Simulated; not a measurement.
**Ionising americium step by step, Am⁷²⁺ to Am⁹⁴⁺**

The task here is to estimate one member of a computed series from the others.

The numbers are computed with a radial shooting solver on a logarithmic mesh, Libxc functionals (scalar-relativistic Kohn-Sham, PBE, spin-polarised, spherical densities, finite nucleus; open shells are filled with parallel spins first), except any that are marked as measured or tabulated.

## The atom as given

- element: americium (Z = 95)
- charges: 72 to 94
- first configuration: [Ar] 3d5
- last configuration: 1s1

The outer shells:

Am⁷²⁺
```
[Ar] core
3d [↑ ][↑ ][↑ ][↑ ][↑ ]
```

Am⁹⁴⁺
```
1s [↑ ]
```

The first run:

Input:

```text
Z 95
configuration [Ar] 3d5
relativity scalar-relativistic
functional pbe,pbe
spin polarised
nucleus finite rms 5.9048 fm
c 137.035999084
```

Steps of the session up to this table: Am⁷²⁺, [Ar] 3d5.

One of the session's tables, all rows but one given; the rest of the session is left out.

It belongs to the step «Am⁷²⁺, [Ar] 3d5». From the orbitals of this run (lengths in bohr):

| level | <r> | outermost maximum (interpolated) | 90 % within | nodes |
| --- | --- | --- | --- | --- |
| 2p up | 0.05101 | 0.0395 | 0.0834 | 0 |
| 2p down | 0.05096 | 0.0395 | 0.0833 | 0 |
| 3s up | 0.1357 | 0.127 | 0.198 | 2 |
| 3s down | 0.1359 | 0.127 | 0.199 | 2 |
| 3p up | 0.1386 | 0.130 | 0.206 | 1 |
| 3p down | 0.1389 | 0.130 | 0.207 | 1 |
| 3d up | ? | ? | ? | ? |
| 3d down | 0.1249 | 0.105 | 0.191 | 0 |

Q: Estimate the row for 3d up from the others.

As computed: <r>: 0.1246; outermost maximum (interpolated): 0.105; 90 % within: 0.190; nodes: 0. In the column «<r>» it lies between 2p up (0.05101) and 3d down (0.1249).

Limits of these values: Open shells are spherical and high-spin; term and fine-structure splittings are not resolved.

Run times: 23 timed runs behind this took 0.04 to 0.14 s of wall time each (median 0.11 s), on one thread (processor not recorded).
